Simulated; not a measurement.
# Ir3Pt: a trial structure relaxed

Where does this trial cell of Ir3Pt go when cell and atoms are let free?

Computed with an electronic-structure code (DFT PBE, scalar-relativistic, plane waves, PAW, unless a step's input says otherwise).

## 1. The system as given

Symmetry: Fm-3m, No. 225, cubic system. Conventional cell: a = 6.354 Å, b = 6.354 Å, c = 6.354 Å, α = 90.00°, β = 90.00°, γ = 90.00°. Ir (site symmetry -43m) is surrounded by 4 Ir at 2.75 Å and 4 Pt at 2.75 Å. Around Ir (site symmetry m-3m) lie 8 Ir at 2.75 Å. Pt (site symmetry m-3m) is surrounded by 8 Ir at 2.75 Å.

As a file:

```cif
data_structure
_symmetry_space_group_name_H-M 'Fm-3m'
_symmetry_Int_Tables_number 225
_cell_length_a 6.3537
_cell_length_b 6.3537
_cell_length_c 6.3537
_cell_angle_alpha 90.000
_cell_angle_beta 90.000
_cell_angle_gamma 90.000
_cell_volume 256.49
loop_
_atom_site_label
_atom_site_type_symbol
_atom_site_symmetry_multiplicity
_atom_site_Wyckoff_symbol
_atom_site_fract_x
_atom_site_fract_y
_atom_site_fract_z
_atom_site_occupancy
Ir1 Ir 8 c 0.25000 0.75000 0.75000 1
Ir2 Ir 4 b 0.50000 0.00000 0.00000 1
Pt1 Pt 4 a 0.00000 0.00000 0.00000 1
```

A structure generator made this guess: species swapped into a database cell of Li3Pt (Fm-3m, No. 225), with Ir on the Li sites. Lengths come from tabulated atomic sizes and are only a guess.

## 2. A first look at the guess

Input file input.yaml:

```yaml
crystal:
  lattice:
    - [0.0, 3.17683638, 3.17683638]
    - [3.17683638, 0.0, 3.17683638]
    - [3.17683638, 3.17683638, 0.0]
  atoms:
    - { symbol: Ir, position: [0.25, 0.25, 0.25] }
    - { symbol: Ir, position: [0.75, 0.75, 0.75] }
    - { symbol: Ir, position: [0.5, 0.5, 0.5] }
    - { symbol: Pt, position: [0.0, 0.0, 0.0] }
basis:
  ecutwfc: 420
kpoints:
  mp_grid: { grid: [6, 6, 6] }
hamiltonian:
  xc: pbe
scf:
  occupations: { method: gaussian, width: 0.1 }
  lower_state_search: "off"
output:
  forces: true
  stress: true
  eigenvalues: true
```

Command:

```
> dft run input.yaml --threads 1 --pin off --max-ram 2560MiB --backend cpu --events-out ev --progress --plain --runs-dir out
```

Standard output, shortened:

```text
[...]
SCF converged after 7 iterations
Free energy (F): -48326.673258 eV
[...]
E sigma→0 (E₀):  -48326.643539 eV
Entropy (-TS):   -0.059437 eV (-14.859 meV/atom)
Fermi energy:    21.672903 eV
[...]
--- Forces (eV/Å), atoms counted from 1 ---
  atom   1  Ir     0.00000000     0.00000000     0.00000000
  atom   2  Ir    -0.00000000    -0.00000000    -0.00000000
  atom   3  Ir     0.00000000    -0.00000000     0.00000000
  atom   4  Pt    -0.00000000     0.00000000    -0.00000000
[...]
--- Stress (GPa, compression-positive) ---
      -12.683303      -0.000000       0.000000
       -0.000000     -12.683303      -0.000000
        0.000000      -0.000000     -12.683303
  P = ⅓ Tr σ = -12.6833 GPa (-126.833 kbar)
--- Band table (eV; the first three rows and the last of 16) ---
[...]
```

It took 3 s on 1 thread of Intel Xeon Platinum 8259CL at 2.50GHz (Skylake/Cascade Lake), shared host; peak memory 0.4 GiB.

Read-out: pressure -12.7 GPa, largest force 0.00 eV/Å, gap on this mesh none (metal). A cheap, loose relaxation comes first.

## 3. Rough relaxation on the coarse mesh

input.yaml, as its differences from that of step 2:

```diff
@@ -23 +23,6 @@
   eigenvalues: true
+relax:
+  adjacent_minimum: "off"
+  f_tol: 0.04
+  max_steps: 70
+  cell: { stress_tol: 0.4 }
```

Command:

```
> dft run input.yaml --threads 1 --pin off --max-ram 2560MiB --backend cpu --events-out ev --progress --plain --runs-dir out
```

Standard output:

```text
Warning: RAYON_NUM_THREADS=1 ignored (pool sized by the plan → 1); use --threads N
Engine: dft, x86_64-unknown-linux-gnu
Pseudopotentials: kind: paw
Pseudopotential: Ir, paw, valence charge 17, recommended cutoff 420 eV (normal), Ir.paw
Pseudopotential: Pt, paw, valence charge 18, recommended cutoff 420 eV (normal), Pt.paw
Functional definition: PBE
  parameter kappa = 0.804
  parameter beta = 0.06672455060314922
  exchange = pbe_x(kappa = kappa, mu = beta*pi^2/3)
  correlation = pbe_c(beta = beta)
Crystal: 4 atoms, lattice volume = 64.123 Å³
Basis set: ecut = 420 eV, 1243 PW (Γ), exchange–correlation on 64×64×64 points (8 copies of the dense FFT grid, shifted against one another)
Bands: 42, of which v1, the nominal top of the filled ones, is band 35 counted from 1 (34 counted from 0)
Symmetry: 48 space group operations
Space group: Fm-3m (ITA 225), of the structure as read, at distance tolerance 4.0e-5 Å
k-points: 16 of 216
Non-local potential: Ir, projectors of the file, l = 0: 3, l = 1: 2, l = 2: 2, l = 3: 1
Non-local potential: Pt, projectors of the file, l = 0: 3, l = 1: 2, l = 2: 2, l = 3: 1
PAW form: soft (Blöchl's): semilocal exchange-correlation on the pseudo side does not see the compensation charge
PAW one-centre angular grid: Ir, 590 points (default); XC on 64 Gauss nodes
PAW one-centre angular grid: Pt, 590 points (default); XC on 64 Gauss nodes
Initial density: superposition of atomic densities (neutral atoms: chi_scale 0, normalization atom), corrected by the library's trained network
Initial wavefunctions: pseudopotential atomic-orbital guess
Functional: x = pbe(κ = 0.804, μ = 0.2195149727645171), c = pbe(β = 0.06672455060314922)
SCF iter   1: F=—  HF=-48326.688525 eV  |F-HF|=—  |Δ(HF+E_count)|=         —  Δρ=1.71e-2  dr2=2.74e-1  ethr=1.77e-3  ⟨swp⟩=4.9  Hψ=2062  notcnv=0  defer=4
preconditioner: auto → Kerker (q_TF=auto, 2.762 Å⁻¹)  [metal: Δε(μ)=0.092 eV  Ē_g=6.756 eV  σ=0.100 eV  W_gap=0.47  n_scr=14 (ndim 8)  ℏωp=28.2 eV  f_vac=0.000  D(μ)=8.54/eV (n_scr^D=136)]
SCF iter   2: F=—  HF=-48326.676001 eV  |F-HF|=—  |Δ(HF+E_count)|=   1.25e-2  Δρ=7.47e-3  dr2=5.81e-2  ethr=3.97e-4  ⟨swp⟩=1.0  Hψ=800  notcnv=0  defer=5
SCF iter   3: F=—  HF=-48326.673213 eV  |F-HF|=—  |Δ(HF+E_count)|=   2.79e-3  Δρ=1.60e-3  dr2=6.50e-4  ethr=8.42e-5  ⟨swp⟩=1.0  Hψ=647  notcnv=0  defer=5
SCF iter   4: F=—  HF=-48326.673292 eV  |F-HF|=—  |Δ(HF+E_count)|=   7.95e-5  Δρ=8.98e-4  dr2=8.43e-4  ethr=9.42e-7  ⟨swp⟩=2.6  Hψ=1076  notcnv=0  defer=5
SCF iter   5: F=—  HF=-48326.673244 eV  |F-HF|=—  |Δ(HF+E_count)|=   4.86e-5  Δρ=1.86e-4  dr2=3.78e-5  ethr=9.42e-7  ⟨swp⟩=1.0  Hψ=647  notcnv=0  defer=5
SCF iter   6: F=—  HF=-48326.673258 eV  |F-HF|=—  |Δ(HF+E_count)|=   1.39e-5  Δρ=2.68e-5  dr2=4.10e-7  ethr=5.48e-8  ⟨swp⟩=1.1  Hψ=649  notcnv=0  defer=5
SCF iter   7: F=-48326.673258 eV  HF=-48326.673258 eV  |F-HF|=2.67e-8  |Δ(HF+E_count)|=   5.38e-8  Δρ=5.86e-6  dr2=3.17e-8  ethr=1.45e-10  ⟨swp⟩=7.3  Hψ=2322  notcnv=0
SCF 1 converged in 7 iterations: F = -48326.673258 eV  dr2 = 3.17e-8
relax step   1: F+E_penalty+E_count = -48326.67325777 eV  Δ(F+E_penalty+E_count) = +0.000e0 eV  max|allowed force component| = 5.782e-18 eV/Å  Δτ_max = 0.0000 Å  P = -12.683 GPa  Ω = 64.123 Å³  (7 SCF iters, dr2 threshold 1.00e-7 eV, accepted)
Crystal: 4 atoms, lattice volume = 55.195 Å³
Basis set: ecut = 420 eV, 1067 PW (Γ), exchange–correlation on 64×64×64 points (8 copies of the dense FFT grid, shifted against one another)
Initial density: handed on by an earlier stage of this run
Initial wavefunctions: those handed on with the density
iter 1 solved again at ethr=7.24e-4 eV; its pass at ethr=3.10e-3 eV (dr2=4.99e-1 eV) is discarded
SCF iter   1: F=—  HF=-48326.262546 eV  |F-HF|=—  |Δ(HF+E_count)|=         —  Δρ=2.07e-2  dr2=4.98e-1  ethr=7.24e-4  ⟨swp⟩=1.2  Hψ=3391  notcnv=0
preconditioner: auto → Kerker (q_TF=auto, 2.832 Å⁻¹)  [metal: Δε(μ)=0.047 eV  Ē_g=8.078 eV  σ=0.100 eV  W_gap=0.25  n_scr=14 (ndim 8)  ℏωp=30.4 eV  f_vac=0.000  D(μ)=10.39/eV (n_scr^D=168)]
SCF iter   2: F=—  HF=-48326.223022 eV  |F-HF|=—  |Δ(HF+E_count)|=   3.95e-2  Δρ=1.11e-2  dr2=1.55e-1  ethr=7.21e-4  ⟨swp⟩=1.0  Hψ=672  notcnv=0
SCF iter   3: F=—  HF=-48326.203788 eV  |F-HF|=—  |Δ(HF+E_count)|=   1.92e-2  Δρ=2.05e-3  dr2=3.74e-3  ethr=2.25e-4  ⟨swp⟩=1.0  Hψ=672  notcnv=0
SCF iter   4: F=—  HF=-48326.202874 eV  |F-HF|=—  |Δ(HF+E_count)|=   9.14e-4  Δρ=4.76e-4  dr2=1.16e-4  ethr=5.42e-6  ⟨swp⟩=1.5  Hψ=788  notcnv=0
SCF iter   5: F=—  HF=-48326.202864 eV  |F-HF|=—  |Δ(HF+E_count)|=   9.37e-6  Δρ=1.05e-4  dr2=3.80e-6  ethr=1.68e-7  ⟨swp⟩=2.2  Hψ=927  notcnv=0
SCF iter   6: F=-48326.202864 eV  HF=-48326.202864 eV  |F-HF|=1.21e-8  |Δ(HF+E_count)|=   1.48e-7  Δρ=1.54e-5  dr2=8.68e-8  ethr=5.80e-10  ⟨swp⟩=5.2  Hψ=2554  notcnv=0
SCF 2 converged in 6 iterations: F = -48326.202864 eV  dr2 = 8.68e-8
relax step   2: F+E_penalty+E_count = -48326.20286408 eV  Δ(F+E_penalty+E_count) = +4.704e-1 eV  max|allowed force component| = 1.561e-17 eV/Å  Δτ_max = 0.0000 Å  P = +37.030 GPa  Ω = 55.195 Å³  energy of the carried Pulay correction = +3.993e-3 eV  (6 SCF iters, dr2 threshold 4.00e-7 eV, rejected (line search))
Crystal: 4 atoms, lattice volume = 61.582 Å³
iter 1 solved again at ethr=5.43e-4 eV; its pass at ethr=3.10e-3 eV (dr2=3.75e-1 eV) is discarded
SCF iter   1: F=—  HF=-48326.840718 eV  |F-HF|=—  |Δ(HF+E_count)|=         —  Δρ=1.65e-2  dr2=3.77e-1  ethr=5.43e-4  ⟨swp⟩=1.0  Hψ=2799  notcnv=0
preconditioner: auto → Kerker (q_TF=auto, 2.781 Å⁻¹)  [metal: Δε(μ)=0.031 eV  Ē_g=7.072 eV  σ=0.100 eV  W_gap=0.17  n_scr=14 (ndim 8)  ℏωp=28.8 eV  f_vac=0.000  D(μ)=10.69/eV (n_scr^D=168)]
SCF iter   2: F=—  HF=-48326.812413 eV  |F-HF|=—  |Δ(HF+E_count)|=   2.83e-2  Δρ=8.65e-3  dr2=1.13e-1  ethr=5.43e-4  ⟨swp⟩=1.0  Hψ=672  notcnv=0
SCF iter   3: F=—  HF=-48326.800110 eV  |F-HF|=—  |Δ(HF+E_count)|=   1.23e-2  Δρ=1.61e-3  dr2=1.98e-3  ethr=1.64e-4  ⟨swp⟩=1.0  Hψ=672  notcnv=0
SCF iter   4: F=—  HF=-48326.799725 eV  |F-HF|=—  |Δ(HF+E_count)|=   3.85e-4  Δρ=4.43e-4  dr2=1.73e-4  ethr=2.88e-6  ⟨swp⟩=2.2  Hψ=1095  notcnv=0
SCF iter   5: F=—  HF=-48326.799705 eV  |F-HF|=—  |Δ(HF+E_count)|=   2.03e-5  Δρ=1.12e-4  dr2=7.99e-6  ethr=2.51e-7  ⟨swp⟩=1.1  Hψ=674  notcnv=0
SCF iter   6: F=—  HF=-48326.799707 eV  |F-HF|=—  |Δ(HF+E_count)|=   2.66e-6  Δρ=2.85e-5  dr2=7.18e-7  ethr=1.16e-8  ⟨swp⟩=1.3  Hψ=677  notcnv=0
SCF iter   7: F=—  HF=-48326.799707 eV  |F-HF|=—  |Δ(HF+E_count)|=   2.13e-7  Δρ=3.02e-6  dr2=3.37e-9  ethr=1.04e-9  ⟨swp⟩=1.0  Hψ=672  notcnv=0
SCF iter   8: F=-48326.799707 eV  HF=-48326.799707 eV  |F-HF|=2.04e-10  |Δ(HF+E_count)|=   1.41e-9  Δρ=6.17e-7  dr2=2.81e-10  ethr=3.71e-12  ⟨swp⟩=4.1  Hψ=2117  notcnv=0
SCF 3 converged in 8 iterations: F = -48326.799707 eV  dr2 = 2.81e-10
relax step   3: F+E_penalty+E_count = -48326.79970704 eV  Δ(F+E_penalty+E_count) = -1.264e-1 eV  max|allowed force component| = 5.898e-17 eV/Å  Δτ_max = 0.0000 Å  P = -2.705 GPa  Ω = 61.582 Å³  energy of the carried Pulay correction = +1.078e-3 eV  (8 SCF iters, accepted)
Crystal: 4 atoms, lattice volume = 61.001 Å³
iter 1 solved again at ethr=3.62e-6 eV; its pass at ethr=3.10e-3 eV (dr2=2.50e-3 eV) is discarded
SCF iter   1: F=—  HF=-48326.805271 eV  |F-HF|=—  |Δ(HF+E_count)|=         —  Δρ=1.39e-3  dr2=2.59e-3  ethr=3.62e-6  ⟨swp⟩=2.8  Hψ=2664  notcnv=0
preconditioner: auto → Kerker (q_TF=auto, 2.785 Å⁻¹)  [metal: Δε(μ)=0.013 eV  Ē_g=7.184 eV  σ=0.100 eV  W_gap=0.07  n_scr=14 (ndim 8)  ℏωp=28.9 eV  f_vac=0.000  D(μ)=11.34/eV (n_scr^D=180)]
SCF iter   2: F=—  HF=-48326.805080 eV  |F-HF|=—  |Δ(HF+E_count)|=   1.91e-4  Δρ=7.26e-4  dr2=7.75e-4  ethr=3.62e-6  ⟨swp⟩=1.0  Hψ=672  notcnv=0
SCF iter   3: F=—  HF=-48326.804990 eV  |F-HF|=—  |Δ(HF+E_count)|=   8.96e-5  Δρ=1.23e-4  dr2=1.71e-5  ethr=1.12e-6  ⟨swp⟩=1.0  Hψ=672  notcnv=0
SCF iter   4: F=—  HF=-48326.804997 eV  |F-HF|=—  |Δ(HF+E_count)|=   6.69e-6  Δρ=2.30e-5  dr2=3.99e-7  ethr=2.48e-8  ⟨swp⟩=1.1  Hψ=673  notcnv=0
iter 5 did not close the SCF: its close was put off for the readings that it lacked (scf_convergence_deferred on its scf_iter line)
SCF iter   5: F=-48326.804997 eV  HF=-48326.804997 eV  |F-HF|=5.46e-9  |Δ(HF+E_count)|=   4.41e-8  Δρ=4.50e-6  dr2=1.16e-8  ethr=5.78e-10  ⟨swp⟩=2.1  Hψ=861  notcnv=0
SCF iter   6: F=-48326.804997 eV  HF=-48326.804997 eV  |F-HF|=2.91e-10  |Δ(HF+E_count)|=  1.02e-10  Δρ=1.07e-6  dr2=6.48e-10  ethr=1.69e-11  ⟨swp⟩=1.6  Hψ=1885  notcnv=0
SCF 4 converged in 6 iterations: F = -48326.804997 eV  dr2 = 6.48e-10
relax step   4: F+E_penalty+E_count = -48326.80499714 eV  Δ(F+E_penalty+E_count) = -5.290e-3 eV  max|allowed force component| = 5.782e-17 eV/Å  Δτ_max = 0.0000 Å  P = -0.048 GPa  Ω = 61.001 Å³  energy of the carried Pulay correction = +1.331e-3 eV  (6 SCF iters, dr2 threshold 4.00e-7 eV, accepted)
Basis set: ecut = 420 eV, 1243 PW (Γ), exchange–correlation on 60×60×60 points (8 copies of the dense FFT grid, shifted against one another)
Initial wavefunctions: pseudopotential atomic-orbital guess (no wavefunctions were taken with the density)
iter 1 solved again at ethr=3.82e-8 eV; its pass at ethr=3.10e-3 eV (dr2=2.64e-5 eV) is discarded
SCF iter   1: F=—  HF=-48326.803452 eV  |F-HF|=—  |Δ(HF+E_count)|=         —  Δρ=1.60e-4  dr2=2.59e-6  ethr=3.82e-8  ⟨swp⟩=3.0  Hψ=3798  notcnv=0
preconditioner: auto → Kerker (q_TF=auto, 2.785 Å⁻¹)  [metal: Δε(μ)=0.012 eV  Ē_g=7.185 eV  σ=0.100 eV  W_gap=0.07  n_scr=14 (ndim 8)  ℏωp=28.9 eV  f_vac=0.000  D(μ)=11.29/eV (n_scr^D=180)]
SCF iter   2: F=—  HF=-48326.803450 eV  |F-HF|=—  |Δ(HF+E_count)|=   1.61e-6  Δρ=8.41e-5  dr2=6.73e-7  ethr=3.75e-9  ⟨swp⟩=1.1  Hψ=741  notcnv=0
iter 3 did not close the SCF: its close was put off for the readings that it lacked (scf_convergence_deferred on its scf_iter line)
SCF iter   3: F=-48326.803450 eV  HF=-48326.803450 eV  |F-HF|=1.11e-9  |Δ(HF+E_count)|=   8.25e-8  Δρ=3.80e-6  dr2=2.10e-9  ethr=9.75e-10  ⟨swp⟩=3.0  Hψ=1225  notcnv=0
iter 4 did not close the SCF: its close was put off for the readings that it lacked (scf_convergence_deferred on its scf_iter line)
SCF iter   4: F=-48326.803450 eV  HF=-48326.803450 eV  |F-HF|=1.46e-11  |Δ(HF+E_count)|=   1.64e-9  Δρ=5.70e-7  dr2=1.33e-10  ethr=3.05e-12  ⟨swp⟩=2.0  Hψ=913  notcnv=0
iter 5 did not close the SCF: its close was put off for the readings that it lacked (scf_convergence_deferred on its scf_iter line)
SCF iter   5: F=-48326.803450 eV  HF=-48326.803450 eV  |F-HF|=7.28e-12  |Δ(HF+E_count)|=  7.28e-12  Δρ=1.38e-7  dr2=1.02e-11  ethr=1.00e-12  ⟨swp⟩=1.0  Hψ=672  notcnv=0
iter 6 did not close the SCF: its close was put off for the readings that it lacked (scf_convergence_deferred on its scf_iter line)
SCF iter   6: F=-48326.803450 eV  HF=-48326.803450 eV  |F-HF|=7.28e-12  |Δ(HF+E_count)|=  7.28e-12  Δρ=2.23e-8  dr2=2.69e-13  ethr=1.00e-12  ⟨swp⟩=1.0  Hψ=672  notcnv=0
SCF iter   7: F=-48326.803450 eV  HF=-48326.803450 eV  |F-HF|=0.00e0  |Δ(HF+E_count)|=  1.46e-11  Δρ=5.74e-9  dr2=1.93e-14  ethr=1.00e-12  ⟨swp⟩=1.0  Hψ=1408  notcnv=0
SCF 5 converged in 7 iterations: F = -48326.803450 eV  dr2 = 1.93e-14
relax step   5: F+E_penalty+E_count = -48326.80345028 eV  Δ(F+E_penalty+E_count) = +1.547e-3 eV  max|allowed force component| = 7.170e-17 eV/Å  Δτ_max = 0.0000 Å  P = -0.017 GPa  Ω = 61.001 Å³  stress off target by 1.72e-2 GPa  SCF on the basis re-selected at this cell (its energy is not comparable with the rows above)  (7 SCF iters)
basis re-selected at this cell: Δ(F+E_penalty+E_count) = +1.547e-3 eV, ΔP = +0.030 GPa vs the last step (what re-selecting the basis moved, of the pressure what is left beyond the Pulay correction that the steps carried, after the strain that the cell walked since its last selection, with what the two solves' SCF thresholds leave and, on support functions, any second-order correction that the steps lacked; it is no measure of the basis error at this ecutwfc). The dense FFT grid was sized anew with the basis: this SCF ran on 30×30×30 points, the steps before it on 32×32×32, so part of this shift can come from that change (see relax.cell in the input reference). This SCF's stress stands 1.72e-2 GPa from its target on what of the cell is left free (relax.cell.stress_tol is 4.00e-1 GPa) and its largest allowed force component is 7.17e-17 eV/Å (relax.f_tol is 4.00e-2 eV/Å): within both
SCF converged after 7 iterations
Free energy (F): -48326.803450 eV
Harris-Foulkes:  -48326.803450 eV  (|F-HF|=0.00e0)
Internal energy: -48326.747019 eV  (E = F + TS)
E sigma→0 (E₀):  -48326.775235 eV
Entropy (-TS):   -0.056432 eV (-14.108 meV/atom)
Fermi energy:    23.120158 eV
--- Per-component energies (eV) ---
  E_band       = -473.809730
  E_kinetic    = 2505.940585
  E_local      = -4944.312835  (includes V_loc(G=0)·N_el)
  E_nonlocal   = 419.949356
  E_hartree    = 1865.039037
  E_xc         = -1063.522525
  E_vxc        = -1200.143688  (∫ρ·V_xc dr)
  E_paw        = -37125.058037  (= ΣΔE_a)
  E_vpaw       = -985.321617  (= ΣTr[D̂ρ^β])
  E_aug_tail   = 0.000392  (compensation charges beyond the density's cutoff)
  E_ewald      = -9984.782991
  E_smearing   = -0.056432  (= −TS)
  E_closure    = -0.000000  (closes the sum)
  Σ components = -48326.803450   (vs F -48326.803450, Δ=0.00e0)
--- Forces (eV/Å), atoms counted from 1 ---
  atom   1  Ir     0.00000000     0.00000000     0.00000000
  atom   2  Ir    -0.00000000    -0.00000000    -0.00000000
  atom   3  Ir     0.00000000    -0.00000000     0.00000000
  atom   4  Pt    -0.00000000     0.00000000    -0.00000000
  max |Σ_I F_I| component: 1.85e-17 eV/Å
--- Stress (GPa, compression-positive) ---
       -0.017239       0.000000       0.000000
        0.000000      -0.017239       0.000000
        0.000000       0.000000      -0.017239
  P = ⅓ Tr σ = -0.0172 GPa (-0.172 kbar)
--- Band table (eV; the first three rows and the last of 16) ---
  k-point 0: bands = ["-75.1600", "-69.0230", "-69.0093", "-68.8285", "-29.4122", "-29.4122", "-29.4122", "-25.9612", "-25.9612", "-25.9612", "-25.9333", "-25.9333", "-25.9333", "-25.6139", "-25.6139", "-25.6139", "13.1063", "16.6516", "16.6516", "18.6318", "18.6318", "18.6318", "18.8171", "18.8171", "18.8171", "19.7777", "19.7777", "19.7777", "22.3035", "22.3035", "23.1018", "23.1018", "23.2411", "23.2411", "24.4014", "24.4014", "24.4014", "28.1031", "28.4531", "30.8411", "30.8411", "30.8411"]
  k-point 1: bands = ["-75.1600", "-69.0215", "-69.0099", "-68.8295", "-29.4127", "-29.4127", "-29.4120", "-25.9922", "-25.9838", "-25.9838", "-25.9131", "-25.9131", "-25.8868", "-25.6305", "-25.6107", "-25.6107", "13.5512", "16.9186", "16.9186", "17.8606", "18.3851", "18.3851", "19.0068", "19.0880", "19.0880", "19.6451", "19.6451", "20.2092", "22.2320", "22.2320", "22.9401", "23.0172", "23.0172", "23.1310", "23.1310", "24.1349", "24.1349", "28.5385", "28.7004", "30.7217", "30.9648", "31.1078"]
  k-point 2: bands = ["-75.1600", "-69.0179", "-69.0115", "-68.8316", "-29.4136", "-29.4136", "-29.4116", "-26.0085", "-26.0085", "-25.9882", "-25.8935", "-25.8935", "-25.8778", "-25.6458", "-25.6043", "-25.6043", "14.7554", "17.5888", "17.6368", "17.6368", "18.0235", "18.3279", "18.3279", "19.0807", "19.0807", "19.2491", "19.2491", "20.3771", "21.5769", "22.2028", "22.2028", "22.8459", "22.8459", "22.8927", "22.8927", "23.5899", "23.5899", "26.5780", "29.2008", "30.3770", "31.4679", "31.4679"]
  k-point 15: bands = ["-75.1599", "-69.0142", "-69.0128", "-68.8341", "-29.4166", "-29.4148", "-29.4103", "-26.0761", "-26.0254", "-25.9368", "-25.9285", "-25.8489", "-25.8447", "-25.6671", "-25.6065", "-25.5873", "16.4424", "16.4560", "17.0274", "17.0329", "18.4075", "18.4383", "19.1219", "19.2761", "19.4565", "19.4753", "20.7361", "20.8794", "21.2213", "21.2961", "22.0972", "22.1204", "23.0082", "23.0587", "23.7438", "23.9815", "23.9981", "24.1991", "24.4547", "24.5041", "31.9776", "31.9824"]
--- Relaxed structure (4 steps of the walk, 3 accepted, 1 SCFs on fresh bases) ---
  F+E_penalty+E_count = -48326.80345028 eV   max|allowed force component| = 7.170e-17 eV/Å   (the final SCF, on the basis selected at the relaxed cell)
  cell:  # Å, volume = 61.0014 Å³
    - [8.916903664665955e-35, 3.1244234009839547, 3.1244234009839547]
    - [3.1244234009839547, 2.165532853270758e-34, 3.1244234009839547]
    - [3.1244234009839547, 3.1244234009839547, 5.095372032895588e-35]
  atoms:
    - { symbol: Ir, position: [0.24999999999999997, 0.24999999999999997, 0.24999999999999997] }
    - { symbol: Ir, position: [0.7499999999999999, 0.7499999999999999, 0.7499999999999999] }
    - { symbol: Ir, position: [0.49999999999999994, 0.49999999999999994, 0.49999999999999994] }
    - { symbol: Pt, position: [-8.479634763671423e-37, 1.1933158740148513e-36, 2.1603025874284363e-36] }
```

Run time: 16 s. Hardware: 1 thread of Intel Xeon Platinum 8259CL at 2.50GHz (Skylake/Cascade Lake), shared host; peak memory 0.43 GiB.

The steps of the relaxation:

| step | energy from step 1 (eV/cell) | largest force component (eV/Å) | pressure (GPa) | volume (Å³) |
| --- | --- | --- | --- | --- |
| 1 | 0.0000 | 0.0000 | -12.68 | 64.12 |
| 2 | 0.4704 | 0.0000 | 37.03 | 55.19 |
| 3 | -0.1264 | 0.0000 | -2.71 | 61.58 |
| 4 | -0.1317 | 0.0000 | -0.05 | 61.00 |
| 5 | -0.1302 | 0.0000 | -0.02 | 61.00 |

Step 1 is the start. Step 5 repeats the geometry before it on a plane-wave basis chosen anew for that cell, so its energy need not be comparable with the rows above. Step 2 was tried and not accepted.

Lengths and angles in the start's conventional setting:

|  | before | after | change |
| --- | --- | --- | --- |
| a (Å) | 6.354 | 6.249 | -1.6 % |
| b (Å) | 6.354 | 6.249 | -1.6 % |
| c (Å) | 6.354 | 6.249 | -1.6 % |
| volume (Å³/atom) | 16.03 | 15.25 | -4.9 % |
| shortest distance (Å) | 2.751 | 2.706 | -1.6 % |
| space group (0.01 Å) | Fm-3m | Fm-3m | same |

Forces and stress were held to the start's 48 operations: a distortion of lower symmetry was not tested.

(Part 1 of 2 ends here.)
